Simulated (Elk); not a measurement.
# TiNbB2 (Amm2) in Elk: reference runs

Aim: a first look at TiNbB2 with PBEsol, on the cell as given.

All numbers are computed with Elk 11.2.3 (patched build); they aren't measurements. Logs are shortened: lines on timing, memory, paths and dates and some standing lists are left out, and cuts for length are marked.

## 1. The structure

The structure is orthorhombic, space group Amm2 (No. 38). Conventional cell: a = 3.100 Å, b = 3.297 Å, c = 8.664 Å, α = 90.00°, β = 90.00°, γ = 90.00°. Nb (site symmetry mm2) has 7 B at 2.39 to 2.56 Å as nearest neighbours. Ti (site symmetry mm2) is surrounded by 7 B at 2.38 to 2.59 Å. B (site symmetry mm2) is surrounded by 2 B at 1.84 Å. B (site symmetry mm2) has 2 B at 1.84 Å as nearest neighbours.

The cell comes from a database or a generator and needn't be the stable form of this composition.

## 2. Single point, PBEsol

Contents of elk.in:

```
tasks
  0
  33
  43
  53

xctype
  22

rgkmax
  10.0

gmaxvr
  20.0

lmaxapw
  10

lmaxo
  10

nrmtscf
  1.5

nxlo
  2

lorbcnd
  .true.

nempty
  8

epspot
  1e-06

epsengy
  1e-05

maxscl
  120

stype
  3

swidth
  0.001837466

tforce
  .true.

plot3d
  0 0 0
  1 0 0
  0 1 0
  0 0 1
  16 24 24

tshift
  .false.

sppath
  './'

avec
  5.85902101625 0.00000000000 0.00000000000
  0.00000000000 3.11499937268 8.18647464544
  0.00000000000 -3.11499937268 8.18647464544

atoms
  3
  'Nb.in'
  1
  0.5000000000 0.8536045900 0.8536045900   0.000 0.000 0.000
  'Ti.in'
  1
  0.0000000000 0.1445118500 0.1445118500   0.000 0.000 0.000
  'B.in'
  2
  0.0000000000 0.4434722300 0.4434722300   0.000 0.000 0.000
  0.5000000000 0.5584113300 0.5584113300   0.000 0.000 0.000

ngridk
  9 9 9
```

Contents of Nb.in:

```
 'Nb'                                       : spsymb
 'niobium'                                  : spname
  -41.0000                                  : spzn
   169357.9704                              : spmass
  0.312348E-06    2.3400    48.5558    600    : rminsp, rmt, rmaxsp, nrmt
  15                                        : nstsp
   1   0   1   2.00000  T                   : nsp, lsp, ksp, occsp, spcore
   2   0   1   2.00000  T
   2   1   1   2.00000  T
   2   1   2   4.00000  T
   3   0   1   2.00000  T
   3   1   1   2.00000  T
   3   1   2   4.00000  T
   3   2   2   4.00000  T
   3   2   3   6.00000  T
   4   0   1   2.00000  F
   4   1   1   2.00000  F
   4   1   2   4.00000  F
   4   2   2   3.00000  F
   4   2   3   1.00000  F
   5   0   1   1.00000  F
   1                                        : apword
    0.1500   0  F                           : apwe0, apwdm, apwve
   0                                        : nlx
   6                                        : nlorb
   0   2                                    : lorbl, lorbord
    0.1500   0  F                           : lorbe0, lorbdm, lorbve
    0.1500   1  F
   1   2                                    : lorbl, lorbord
    0.1500   0  F                           : lorbe0, lorbdm, lorbve
    0.1500   1  F
   2   2                                    : lorbl, lorbord
    0.1500   0  F                           : lorbe0, lorbdm, lorbve
    0.1500   1  F
   0   2                                    : lorbl, lorbord
    0.1500   0  F                           : lorbe0, lorbdm, lorbve
   -2.1446   0  T
   1   2                                    : lorbl, lorbord
    0.1500   0  F                           : lorbe0, lorbdm, lorbve
   -1.2440   0  T
   2   2                                    : lorbl, lorbord
    0.1500   0  F                           : lorbe0, lorbdm, lorbve
   -0.1141   0  T
```

Contents of Ti.in:

```
 'Ti'                                       : spsymb
 'titanium'                                 : spname
  -22.0000                                  : spzn
   87256.20317                              : spmass
  0.426401E-06    2.1600    49.1981    500    : rminsp, rmt, rmaxsp, nrmt
   9                                        : nstsp
   1   0   1   2.00000  T                   : nsp, lsp, ksp, occsp, spcore
   2   0   1   2.00000  T
   2   1   1   2.00000  T
   2   1   2   4.00000  T
   3   0   1   2.00000  F
   3   1   1   2.00000  F
   3   1   2   4.00000  F
   3   2   2   2.00000  F
   4   0   1   2.00000  F
   1                                        : apword
    0.1500   0  F                           : apwe0, apwdm, apwve
   0                                        : nlx
   5                                        : nlorb
   0   2                                    : lorbl, lorbord
    0.1500   0  F                           : lorbe0, lorbdm, lorbve
    0.1500   1  F
   1   2                                    : lorbl, lorbord
    0.1500   0  F                           : lorbe0, lorbdm, lorbve
    0.1500   1  F
   2   2                                    : lorbl, lorbord
    0.1500   0  F                           : lorbe0, lorbdm, lorbve
    0.1500   1  F
   0   2                                    : lorbl, lorbord
    0.1500   0  F                           : lorbe0, lorbdm, lorbve
   -2.2872   0  T
   1   2                                    : lorbl, lorbord
    0.1500   0  F                           : lorbe0, lorbdm, lorbve
   -1.4164   0  T
```

Contents of B.in:

```
 'B'                                        : spsymb
 'boron'                                    : spname
  -5.00000                                  : spzn
   19707.24742                              : spmass
  0.894427E-06    1.6200    45.4840    300    : rminsp, rmt, rmaxsp, nrmt
   3                                        : nstsp
   1   0   1   2.00000  T                   : nsp, lsp, ksp, occsp, spcore
   2   0   1   2.00000  F
   2   1   1   1.00000  F
   1                                        : apword
    0.1500   0  F                           : apwe0, apwdm, apwve
   0                                        : nlx
   2                                        : nlorb
   0   2                                    : lorbl, lorbord
    0.1500   0  F                           : lorbe0, lorbdm, lorbve
    0.1500   1  F
   1   2                                    : lorbl, lorbord
    0.1500   0  F                           : lorbe0, lorbdm, lorbve
    0.1500   1  F
```

Potentials or basis: APW+lo converged.

On the command line:

```
> OMP_NUM_THREADS=4 elk
```

INFO.OUT:

```text
┌─────────────────────────┐
│ Elk code version 11.2.3 │
└─────────────────────────┘

All units are atomic (Hartree, Bohr, etc.)

┌─────────────────────────────────────────────────┐
│ Ground-state run starting from atomic densities │
└─────────────────────────────────────────────────┘

Lattice vectors :
   5.859021016       0.000000000       0.000000000
   0.000000000       3.114999373       8.186474645
   0.000000000      -3.114999373       8.186474645

Reciprocal lattice vectors :
   1.072395079       0.000000000      -0.000000000
  -0.000000000       1.008537171      0.3837540321
   0.000000000      -1.008537171      0.3837540321

Unit cell volume      :    298.8201890
Brillouin zone volume :   0.8300985762

Muffin-tin inner radius fraction :   0.1000000000E-01

Nuclei treated as point charges

Species : 1 (Nb)
 parameters loaded from : Nb.in
 name : niobium
 nuclear charge    :   -41.00000000
 electronic charge :    41.00000000
 atomic mass :    169357.9704
 muffin-tin radius :    2.340000000
 number of radial points in muffin-tin :    897
 inner part over the whole radius :   0.9849005218E-02
 number on inner part of muffin-tin    :    642
 approximate nuclear radius :   0.8268951942E-04
 number of mesh points to nuclear radius :    331
 atomic positions (lattice), magnetic fields (Cartesian) :
  1 :   0.50000000  0.85360459  0.85360459    0.00000000  0.00000000  0.00000000

Species : 2 (Ti)
 parameters loaded from : Ti.in
 name : titanium
 nuclear charge    :   -22.00000000
 electronic charge :    22.00000000
 atomic mass :    87256.20317
 muffin-tin radius :    2.160000000
 number of radial points in muffin-tin :    749
 inner part over the whole radius :   0.9877669481E-02
 number on inner part of muffin-tin    :    531
 approximate nuclear radius :   0.6805665174E-04
 number of mesh points to nuclear radius :    260
 atomic positions (lattice), magnetic fields (Cartesian) :
  1 :   0.00000000  0.14451185  0.14451185    0.00000000  0.00000000  0.00000000

Species : 3 (B)
 parameters loaded from : B.in
 name : boron
 nuclear charge    :   -5.000000000
 electronic charge :    5.000000000
 atomic mass :    19707.24742
 muffin-tin radius :    1.620000000
 number of radial points in muffin-tin :    449
 inner part over the whole radius :   0.9757887820E-02
 number on inner part of muffin-tin    :    309
 approximate nuclear radius :   0.4534157419E-04
 number of mesh points to nuclear radius :    132
 atomic positions (lattice), magnetic fields (Cartesian) :
  1 :   0.00000000  0.44347223  0.44347223    0.00000000  0.00000000  0.00000000
  2 :   0.50000000  0.55841133  0.55841133    0.00000000  0.00000000  0.00000000

Total number of atoms per unit cell :    4
Total muffin-tin volume :    131.5014387
 ratio of muffin-tin to unit cell volume :   0.4400687891

Spin treatment :
 spin-unpolarised

Number of Bravais lattice symmetries :    8
Number of crystal symmetries         :    4
Crystal has no inversion symmetry
Complex Hermitian eigensolver will be used

k-point grid :      9     9     9
k-point offset :    0.000000000       0.000000000       0.000000000
k-point set is reduced with full crystal symmetry group
Total number of k-points :      225
[... 64 lines left out ...]
 Coulomb potential           :     -7431.0350854888
 nuclear-nuclear             :     -619.91685955932
 electron-nuclear            :     -10160.797603527
 Madelung                    :     -5694.2606444595
 xc potential                :     -204.54972539249
 exchange                    :     -161.78884210907
 correlation                 :     -3.9128805946046
 electron entropic           :    -0.49272276111924E-03
 total energy                :     -4722.0807470715
[... 11 lines left out ...]
 valence                     :    31.00000000
 interstitial                :    7.698116045
 muffin-tins (core leakage)
  species : 1 (Nb)
   atom 1                    :    37.64941874     (  0.6212543145E-05)
  species : 2 (Ti)
   atom 1                    :    19.74174902     ( -0.7285800638E-06)
  species : 3 (B)
   atom 1                    :    3.958456134     (  0.2467999012E-03)
   atom 2                    :    3.952260065     (  0.2467190228E-03)
 total in muffin-tins        :    65.30188396
 total calculated charge     :    72.99950244
 total charge                :    73.00000000
 error                       :   0.4975627127E-03

┌─────────────────┐
│ Loop number : 2 │
└─────────────────┘

Energies :
 Fermi                       :     0.32158753777560
 sum of occupied eigenvalues :     -2782.2834391486
 electron kinetic            :      4852.9789213752
 core electron kinetic       :      4704.3208131791
 Coulomb                     :     -9409.9750609124
 Coulomb potential           :     -7430.8094409476
 nuclear-nuclear             :     -619.91685955932
 electron-nuclear            :     -10161.419246896
 Madelung                    :     -5694.5703404386
 xc potential                :     -204.45291957621
 exchange                    :     -161.79778632492
 correlation                 :     -3.9133293806394
 electron entropic           :    -0.49311924971732E-03
 total energy                :     -4722.7077483620
[... 11 lines left out ...]
 valence                     :    31.00000000
 interstitial                :    7.695171514
 muffin-tins (core leakage)
  species : 1 (Nb)
   atom 1                    :    37.67345946     (  0.6190480850E-05)
  species : 2 (Ti)
   atom 1                    :    19.74299981     ( -0.7285904093E-06)
  species : 3 (B)
   atom 1                    :    3.948051504     (  0.2469939973E-03)
   atom 2                    :    3.940317718     (  0.2469104054E-03)
 total in muffin-tins        :    65.30482849
 total calculated charge     :    72.99950205
 total charge                :    73.00000000
 error                       :   0.4979469294E-03

RMS change in Kohn-Sham potential (target) :    2.621090847     (  0.1000000000E-05)
Absolute change in total energy (target)   :   0.6270012905     (  0.1000000000E-04)

[... 15 loops left out; their totals and residuals stand in TOTENERGY.OUT and RMSDVS.OUT ...]

┌──────────────────┐
│ Loop number : 18 │
└──────────────────┘

Energies :
 Fermi                       :     0.44627919117458
 sum of occupied eigenvalues :     -2777.2253247318
 electron kinetic            :      4861.6731112827
 core electron kinetic       :      4704.7853130713
 Coulomb                     :     -9416.3726129467
 Coulomb potential           :     -7421.0170993960
 nuclear-nuclear             :     -619.91685955932
 electron-nuclear            :     -10184.012398355
 Madelung                    :     -5705.8640632487
 xc potential                :     -217.88133661858
 exchange                    :     -162.21931633535
 correlation                 :     -3.9278130793086
 electron entropic           :    -0.52525752066501E-03
 total energy                :     -4720.8471563362
[... 11 lines left out ...]
 valence                     :    31.00000000
 interstitial                :    7.391177272
 muffin-tins (core leakage)
  species : 1 (Nb)
   atom 1                    :    38.55217400     (  0.5634474871E-05)
  species : 2 (Ti)
   atom 1                    :    19.91257096     ( -0.7289196358E-06)
  species : 3 (B)
   atom 1                    :    3.578751155     (  0.2465012353E-03)
   atom 2                    :    3.565326607     (  0.2459177904E-03)
 total in muffin-tins        :    65.60882273
 total calculated charge     :    72.99950336
 total charge                :    73.00000000
 error                       :   0.4966363009E-03

RMS change in Kohn-Sham potential (target) :   0.3073523565E-06 (  0.1000000000E-05)
Absolute change in total energy (target)   :   0.1008753316E-05 (  0.1000000000E-04)

Convergence targets achieved

┌──────────────────┐
│ Loop number : 19 │
└──────────────────┘

Energies :
 Fermi                       :     0.44627920304305
 sum of occupied eigenvalues :     -2777.2253233141
 electron kinetic            :      4861.6731115398
 core electron kinetic       :      4704.7853127382
 Coulomb                     :     -9416.3726128313
 Coulomb potential           :     -7421.0170985182
 nuclear-nuclear             :     -619.91685955932
 electron-nuclear            :     -10184.012399018
 Madelung                    :     -5705.8640635722
 xc potential                :     -217.88133633568
 exchange                    :     -162.21931637419
 correlation                 :     -3.9278130792054
 electron entropic           :    -0.52525755139038E-03
 total energy                :     -4720.8471560024
[... 11 lines left out ...]
 valence                     :    31.00000000
 interstitial                :    7.391177189
 muffin-tins (core leakage)
  species : 1 (Nb)
   atom 1                    :    38.55217403     (  0.5634473890E-05)
  species : 2 (Ti)
   atom 1                    :    19.91257107     ( -0.7289182324E-06)
  species : 3 (B)
   atom 1                    :    3.578751129     (  0.2465012195E-03)
   atom 2                    :    3.565326577     (  0.2459177800E-03)
 total in muffin-tins        :    65.60882281
 total calculated charge     :    72.99950336
 total charge                :    73.00000000
 error                       :   0.4966362755E-03

┌──────────────────────────────┐
│ Self-consistent loop stopped │
└──────────────────────────────┘

Warning : core states of species 3 leak from the muffin-tin :   0.2465012195E-03

Wrote STATE.OUT

Warning : forces can be off the total's slope at a low rgkmax or by a GGA

Forces :
 species :    1 (Nb)
  atom :    1
   Hellmann-Feynman          :     0.00000000    0.00000000   -0.01174444
   IBS                       :     0.00000000   -0.00000000    0.01471573
   total force               :     0.00000000   -0.00000000    0.00297129
   total magnitude           :     0.00297129
 species :    2 (Ti)
  atom :    1
   Hellmann-Feynman          :     0.00000000   -0.00000000    0.00471896
   IBS                       :     0.00000000    0.00000000   -0.00627563
   total force               :     0.00000000    0.00000000   -0.00155666
   total magnitude           :     0.00155666
 species :    3 (B)
  atom :    1
   Hellmann-Feynman          :     0.00000000    0.00000000   -0.02164332
   IBS                       :     0.00000000   -0.00000000    0.02078338
   total force               :     0.00000000    0.00000000   -0.00085994
   total magnitude           :     0.00085994
  atom :    2
   Hellmann-Feynman          :     0.00000000   -0.00000000    0.02477921
   IBS                       :     0.00000000    0.00000000   -0.02533389
   total force               :     0.00000000    0.00000000   -0.00055469
   total magnitude           :     0.00055469
```

Wall time 41 min (4 threads of Arm Neoverse V1, shared host); peak memory 0.9 GiB.

Results:

```yaml
Free_energy: -128460.7954 eV
Largest_force: 0.153 eV/Å
Band_gap_on_the_k_mesh: none (metal or under the smearing width)
Density_of_states_at_the_Fermi_level: 1.76 states/eV per cell
```

Forces in eV/Å, atoms in the order of the input:
```
Nb   0.000  0.000  0.153
Ti   0.000  0.000 -0.080
B    0.000  0.000 -0.044
B    0.000  0.000 -0.029
```

Caveat: forces at this basis size can be off by some per cent; some core charge leaks from the spheres.
